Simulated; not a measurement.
**CHBr3: geometry and frequencies at several levels**

Wanted for CHBr3: geometry and frequencies at several levels.

Computed with an electronic-structure code (the levels named in each step, unless a step's input says otherwise).

## Step 1: The system as given

Bond lengths: Br1–C2 1.942 Å, C2–Br3 1.941 Å, C2–Br4 1.942 Å, C2–H5 1.089 Å. Angles: Br1–C2–Br3 110.8°, Br1–C2–Br4 110.8°, Br1–C2–H5 108.2°, Br3–C2–Br4 110.8°, Br3–C2–H5 108.2°, Br4–C2–H5 108.1°.

Coordinates:

```xyz
5

Br   -1.4133   -1.1865   -0.0291
C     0.0120   -0.0106    0.5685
Br   -0.3229    1.8170    0.0069
Br    1.7331   -0.6286   -0.0842
H     0.0360   -0.0326    1.6571
```

## Step 2: A rough first relaxation, PBE-D4/def2-SVP

The input, input.yaml:

```yaml
crystal:
  periodic: [false, false, false]
  atoms:
    - { symbol: Br, position_ang: [-1.41327, -1.18645, -0.02911] }
    - { symbol: C, position_ang: [0.01196, -0.01063, 0.56846] }
    - { symbol: Br, position_ang: [-0.32287, 1.81701, 0.00693] }
    - { symbol: Br, position_ang: [1.73308, -0.62863, -0.08416] }
    - { symbol: H, position_ang: [0.03601, -0.03264, 1.65714] }
basis:
  gaussian: { orbitals: def2-SVP }
hamiltonian:
  xc: pbe
  dispersion: d4
relax:
  f_tol: 0.03
  max_steps: 200
```

Command:

```bash
$ dft run input.yaml --threads 4 --pin off --max-ram 10240MiB --backend cpu --events-out ev --progress --plain --runs-dir out
```

The runs that follow: Relaxation, r2SCAN-D4/def2-TZVPP; Frequencies, r2SCAN-D4/def2-TZVPP; Relaxation, B3LYP-D4/def2-TZVPP; Frequencies, B3LYP-D4/def2-TZVPP.

Q: Predict the outcome of this session. Wanted: Br1–C2 at B3LYP-D4/def2-TZVPP; C2–Br3 at B3LYP-D4/def2-TZVPP; C2–Br4 at B3LYP-D4/def2-TZVPP; frequencies at B3LYP-D4/def2-TZVPP.

**Answer**, as computed:

```
                          quantity             value
     Br1–C2 at B3LYP-D4/def2-TZVPP           1.943 Å
     C2–Br3 at B3LYP-D4/def2-TZVPP           1.943 Å
     C2–Br4 at B3LYP-D4/def2-TZVPP           1.943 Å
frequencies at B3LYP-D4/def2-TZVPP  150 to 3195 cm⁻¹
```

The Br1–C2 distance spreads over 0.007 Å, from r2SCAN-D4/def2-TZVPP (shortest) to B3LYP-D4/def2-TZVPP. Measured dipole moment of CHBr3: 0.99 D (NIST CCCBDB Release 22 (SRD 101), experimental dipoles). This calculation gives 0.90 D (-9.2 %). That is B3LYP-D4/def2-TZVPP. No mode is imaginary, so the geometry is a minimum.

**Sources of the measured values.**

From NIST CCCBDB Release 22 (SRD 101), experimental dipoles, for the gas of CHBr3: dipole moment 0.99 D.

Timing: 5 timed runs behind this (inputs of 5 atoms) took 4.6 to 92 s of wall time each (median 29 s), on 4 threads of Arm Neoverse V2. For example: r2SCAN-D4/def2-TZVPP relaxation, 28 s; B3LYP-D4/def2-TZVPP relaxation, 29 s; B3LYP-D4/def2-TZVPP vibrational analysis, 70 s; r2SCAN-D4/def2-TZVPP vibrational analysis, 92 s. This isn't a like-for-like benchmark. The hosts were shared, so the times are rough. The program was a development build.
